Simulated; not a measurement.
# SnO2: response to strain, part 2 of 2

Aim: deform SnO2 (equal xx and yy strain of +1 %) and compute stress, forces and field gradients with LAPW, PAW and all-electron datasets made for the crystal.

DFT LDA; a database cell (COD). «Crystal datasets» are all-electron PAW datasets made for this crystal.

### 5 Datasets made for this crystal

Contents of input.yaml:

```yaml
crystal:
  lattice:
    - [4.7847235, 0.0, 0.0]
    - [0.0, 4.7847235, 0.0]
    - [0.0, 0.0, 3.1864]
  atoms:
    - { symbol: Sn, position: [0.0, 0.0, 0.0] }
    - { symbol: Sn, position: [0.5, 0.5, 0.5] }
    - { symbol: O, position: [0.30562, 0.30562, 0.0] }
    - { symbol: O, position: [0.19438, 0.80562, 0.5] }
    - { symbol: O, position: [0.69438, 0.69438, 0.0] }
    - { symbol: O, position: [0.80562, 0.19438, 0.5] }
kpoints:
  mp_grid: { grid: [4, 4, 6] }
scf:
  occupations: { method: fermi_dirac, width: 0.03 }
hamiltonian:
  xc: lda
  pseudopotentials: { kind: all_electron, datasets: crystal }
output:
  forces: true
  stress: true
  eigenvalues: true
  efg: { contact_densities: true }
```

Started as:

```console
dft run input.yaml --threads 2 --pin off --max-ram 8192MiB --backend cpu --events-out ev --progress --plain --runs-dir out
```

Log:

```text
hamiltonian.pseudopotentials.datasets: crystal makes datasets for this crystal and solves the spheres of its atoms anew in each pass: cutoff 440.0 eV, the density's 1760.0 eV; for an error of 0.50 meV an atom under PBE, 3.0 meV for the cell; an energy difference from a run of another recipe may be off by several times the error for the cell, under r2SCAN by more, where some 0.1 meV an atom stays at smaller errors; O in spheres of 0.926 Å, 6 of its electrons in bands; Sn in spheres of 1.138 Å, 14 of its electrons in bands, 8 on its site; only band paths and densities of states list, in semicore columns, the levels of the semicore shells that are solved separately: 4s of Sn, 4p of Sn
Sn: output.efg is read without spin–orbit coupling, which moves field gradients at and beside such atoms by some per cent and up to a factor of two; PAW files take it under magnetization.noncollinear and magnetization.spin_orbit
Engine: dft
Pseudopotentials: kind: all_electron
Pseudopotential: Sn, paw, valence charge 22, recommended cutoff 440 eV (normal), Koelling and Harmon's equation, gaussian nucleus
Pseudopotential: O, paw, valence charge 6, recommended cutoff 440 eV (normal), Koelling and Harmon's equation, gaussian nucleus
Functional definition: SPW92
  exchange = slater_x
  correlation = pw_c
Crystal: 6 atoms, lattice volume = 72.948 Å³
Basis set: ecut = 440 eV, 1519 PW (Γ)
Bands: 32, of which v1, the nominal top of the filled ones, is band 26 counted from 1 (25 counted from 0)
Symmetry: 16 space group operations
Space group: P42/mnm (ITA 136), of the structure as read, at distance tolerance 4.2e-5 Å
k-points: 24 of 96
Non-local potential: Sn, projectors of the file, l = 0: 1, l = 1: 1, l = 2: 2
Non-local potential: O, projectors of the file, l = 0: 1, l = 1: 2
PAW form: soft (Blöchl's): semilocal exchange-correlation on the pseudo side does not see the compensation charge
PAW one-centre angular grid: Sn, 590 points (default); XC on its mesh's 1801 points in the sphere
PAW one-centre angular grid: O, 110 points (default); XC on its mesh's 1919 points in the sphere
Initial density: superposition of atomic densities (neutral atoms: chi_scale 0, normalization atom)
Initial wavefunctions: pseudopotential atomic-orbital guess
Functional: x = slater, c = lda
iter 1 solved again at ethr=3.51e-2 eV; its pass at ethr=1.00e-1 eV (dr2=1.82e1 eV) is discarded
SCF iter   1: F=—  HF=-344040.579461 eV  |F-HF|=—  |Δ(HF+E_count)|=         —  Δρ=1.61e-1  dr2=1.85e1  ethr=3.51e-2  ⟨swp⟩=2.0  Hψ=3683  notcnv=0
preconditioner: auto → Resta (q_TF=auto, 2.579 Å⁻¹)  ε∞=3.7  [insulator: Δε(μ)=3.149 eV  Ē_g=19.205 eV  σ=0.030 eV  W_gap=1.00  n_scr=18 (ndim 8)  ℏωp=31.4 eV  f_vac=0.000  D(μ)=0.00/eV (n_scr^D=0)  ε∞_Penn≈3.7]
iter 2 solved again at ethr=1.38e-3 eV; its pass at ethr=3.51e-2 eV (dr2=7.19e-1 eV) is discarded
SCF iter   2: F=—  HF=-344035.414986 eV  |F-HF|=—  |Δ(HF+E_count)|=    5.16e0  Δρ=4.84e-2  dr2=7.17e-1  ethr=1.38e-3  ⟨swp⟩=2.4  Hψ=3488  notcnv=0
SCF iter   3: F=—  HF=-344035.178314 eV  |F-HF|=—  |Δ(HF+E_count)|=   2.37e-1  Δρ=2.41e-2  dr2=2.45e-1  ethr=1.38e-3  ⟨swp⟩=2.0  Hψ=1536  notcnv=0
SCF iter   4: F=—  HF=-344035.098114 eV  |F-HF|=—  |Δ(HF+E_count)|=   8.02e-2  Δρ=3.07e-3  dr2=3.25e-3  ethr=4.72e-4  ⟨swp⟩=3.8  Hψ=1879  notcnv=0  defer=4
SCF iter   5: F=—  HF=-344035.100895 eV  |F-HF|=—  |Δ(HF+E_count)|=   2.78e-3  Δρ=9.09e-4  dr2=3.13e-4  ethr=6.26e-6  ⟨swp⟩=3.3  Hψ=2212  notcnv=0  defer=2
SCF iter   6: F=—  HF=-344035.100663 eV  |F-HF|=—  |Δ(HF+E_count)|=   2.32e-4  Δρ=1.57e-4  dr2=1.13e-5  ethr=6.02e-7  ⟨swp⟩=3.1  Hψ=2036  notcnv=0  defer=2
SCF iter   7: F=—  HF=-344035.100658 eV  |F-HF|=—  |Δ(HF+E_count)|=   5.66e-6  Δρ=6.51e-5  dr2=2.51e-6  ethr=2.18e-8  ⟨swp⟩=3.0  Hψ=1669  notcnv=0
SCF iter   8: F=-344035.100658 eV  HF=-344035.100658 eV  |F-HF|=2.04e-8  |Δ(HF+E_count)|=   7.34e-8  Δρ=1.05e-5  dr2=7.82e-8  ethr=4.82e-9  ⟨swp⟩=3.0  Hψ=1624  notcnv=0
SCF 1 converged in 8 iterations: F = -344035.100653 eV  dr2 = 7.82e-8
  Residual-converged pass: ⟨swp⟩=3.6  Hψ=1914  notcnv=0  max |occ|·‖R‖ = 6.5e-6 eV (tolerance 6.7e-6 eV)  dr2=8.02e-8  dr2_onsite=2.01e-8  max |Δocc| = 1.3e-12
SCF converged after 8 iterations
Free energy (F): -344035.100653 eV
Harris-Foulkes:  -344035.100653 eV  (|F-HF|=2.04e-8)
Internal energy: -344035.100653 eV  (E = F + TS)
E sigma→0 (E₀):  -344035.100653 eV
Past the cutoff: the bands carry plane waves up to 1.75 times it, of which those up to 1.5 times it add -0.000097 eV an atom, each by itself; the spheres take 0.000243 eV an atom off the energy for waves past 1.75 times it
By the cutoff:   a pressure is off by up to 0.008 GPa (1.2 times the spheres' own share and the shells' term, over an atom's volume, and 0.004 GPa: a bound that held against runs at twice the plane waves)
Past the cutoffs: a stress includes 0.0031 GPa for waves and charges beyond them, in addition to the slope of what the spheres take
In the spheres:  the bands' charges fall short by 9.8e-7 e at most (sound up to 1e-3), those of shells solved beside the bands by 2.5e-7 e (sound up to 5e-4)
Fermi energy:    11.579447 eV
--- Per-component energies (eV) ---
  The terms above E_closure are by the made datasets' own strengths, without shells solved beside the bands.
--- Forces (eV/Å), atoms counted from 1 ---
  atom   1  Sn     0.00000000    -0.00000000     0.00000000
  atom   2  Sn     0.00000000     0.00000000     0.00000000
  atom   3  O      0.07869155     0.07869155     0.00000000
  atom   4  O     -0.07869155     0.07869155     0.00000000
  atom   5  O     -0.07869155    -0.07869155     0.00000000
  atom   6  O      0.07869155    -0.07869155     0.00000000
  max |Σ_I F_I| component: 4.16e-17 eV/Å
--- Stress (GPa, compression-positive) ---
       -5.083693       0.000000       0.000000
        0.000000      -5.083693       0.000000
        0.000000       0.000000      -3.460529
  P = ⅓ Tr σ = -4.5426 GPa (-45.426 kbar)
  It holds what live shells' own plane waves past their cutoff add
--- PAW observables at the nuclei: V_zz in 10²¹ V/m², potentials from the cell's mean, atoms counted from 1 ---
  atom   1  Sn V_zz =    -4.802389   η = 0.9124   by run symmetry: allowed
            electrostatic potential = -8169.391916 V   contact ρ = 1231195.926987 e/Å³
  atom   2  Sn V_zz =    -4.802389   η = 0.9124   by run symmetry: allowed
            electrostatic potential = -8169.391916 V   contact ρ = 1231195.926987 e/Å³
  atom   3  O  V_zz =   -10.651049   η = 0.1398   by run symmetry: allowed
            electrostatic potential = -624.321950 V   contact ρ = 2125.460051 e/Å³
  atom   4  O  V_zz =   -10.651049   η = 0.1398   by run symmetry: allowed
            electrostatic potential = -624.321950 V   contact ρ = 2125.460051 e/Å³
  atom   5  O  V_zz =   -10.651049   η = 0.1398   by run symmetry: allowed
            electrostatic potential = -624.321950 V   contact ρ = 2125.460051 e/Å³
  atom   6  O  V_zz =   -10.651049   η = 0.1398   by run symmetry: allowed
            electrostatic potential = -624.321950 V   contact ρ = 2125.460051 e/Å³
--- Band table (eV; the first three rows and the last of 24) ---
  k-point 0: bands = ["-9.8783", "-9.1755", "-8.9028", "-8.8873", "-8.8873", "-8.7869", "-8.7514", "-8.6670", "-8.6544", "-8.6544", "-7.5636", "-5.6689", "-5.6689", "-3.9591", "2.8682", "6.9646", "6.9646", "7.2113", "7.9922", "9.0951", "9.1347", "9.8667", "9.8667", "10.3209", "10.3209", "11.1230", "12.0359", "16.9845", "17.1689"]
  k-point 1: bands = ["-9.7526", "-9.1145", "-9.1145", "-9.0401", "-8.8533", "-8.8021", "-8.7407", "-8.6874", "-8.6874", "-8.6677", "-7.3975", "-5.2770", "-5.2770", "-4.1549", "2.8564", "6.9820", "7.2154", "7.2154", "7.5350", "8.1771", "8.8727", "8.9440", "8.9440", "10.3406", "10.3406", "10.8956", "13.5471", "17.4516", "18.2511"]
  k-point 2: bands = ["-9.4829", "-9.4829", "-9.4587", "-8.9751", "-8.7419", "-8.7419", "-8.7357", "-8.7153", "-8.7151", "-8.6733", "-6.8088", "-4.7947", "-4.5579", "-4.5579", "3.0189", "5.4138", "6.8548", "7.3557", "7.3557", "8.0425", "8.0425", "8.1131", "8.7023", "10.1197", "10.1197", "10.2794", "15.5241", "17.6574", "19.5462"]
  k-point 23: bands = ["-9.6503", "-9.6503", "-9.1788", "-9.1788", "-8.7703", "-8.7703", "-8.6833", "-8.6833", "-8.6424", "-8.6424", "-5.6299", "-5.6299", "-4.2903", "-4.2903", "3.0587", "3.0587", "6.0730", "6.0730", "8.4844", "8.4844", "8.6349", "8.6349", "10.1513", "10.1513", "10.2823", "10.2823", "15.5376", "15.5376", "19.6583"]
```

It took 9 s on 2 threads of Arm Neoverse V2, shared host; peak memory 0.79 GiB.

Read from it: pressure -4.54 GPa; gap on the k mesh 0.91 eV; largest force 0.111 eV/Å; Vzz Sn1 -4.80 (η = 0.91), O3 -10.65 (η = 0.14) (10²¹ V/m²).

### 6 Stress and forces compared

Stress (GPa, compression positive):

```csv
method,xx,yy,zz,yz,xz,xy
LAPW,-5.08,-5.08,-3.46,0.00,0.00,0.00
PAW,-5.20,-5.20,-3.59,0.00,0.00,0.00
crystal datasets,-5.08,-5.08,-3.46,0.00,0.00,0.00
```

Forces (eV/Å):

```csv
atom,LAPW x,LAPW y,LAPW z,PAW x,PAW y,PAW z,crystal datasets x,crystal datasets y,crystal datasets z
Sn1,0.000,0.000,0.000,0.000,0.000,0.000,0.000,0.000,0.000
Sn2,0.000,0.000,0.000,0.000,0.000,0.000,0.000,0.000,0.000
O3,0.079,0.079,0.000,0.078,0.078,0.000,0.079,0.079,0.000
O4,-0.079,0.079,0.000,-0.078,0.078,0.000,-0.079,0.079,0.000
O5,-0.079,-0.079,0.000,-0.078,-0.078,0.000,-0.079,-0.079,0.000
O6,0.079,-0.079,0.000,0.078,-0.078,0.000,0.079,-0.079,0.000
```

| method | pressure (GPa) | gap on the k mesh (eV) | largest force (eV/Å) | Vzz Sn1 (10²¹ V/m²) | Vzz O3 (10²¹ V/m²) | SCF cycles, all passes |
| --- | --- | --- | --- | --- | --- | --- |
| LAPW | -4.54 | 0.91 | 0.111 | – | – | 8 |
| PAW | -4.66 | 0.91 | 0.111 | -4.77 | -10.82 | 6 |
| crystal datasets | -4.54 | 0.91 | 0.111 | -4.80 | -10.65 | 8 |

### 7 Outcome

What follows sums up all 2 parts.

| quantity | value |
| --- | --- |
| pressure | LAPW -4.54, PAW -4.66, crystal datasets -4.54 GPa |
| largest shear or deviatoric stress (LAPW) | 1.08 GPa |

In words: The largest part of the stress beyond the pressure is 1.08 GPa in size, in the zz component; the atoms are carried along and not relaxed. No run of the undeformed cell stands beside it, so the pressure holds what the given cell had before the change. PAW: stress within 0.13 GPa of LAPW, forces within 1 meV/Å. Crystal datasets: stress within 0.01 GPa of LAPW, forces within 1 meV/Å.
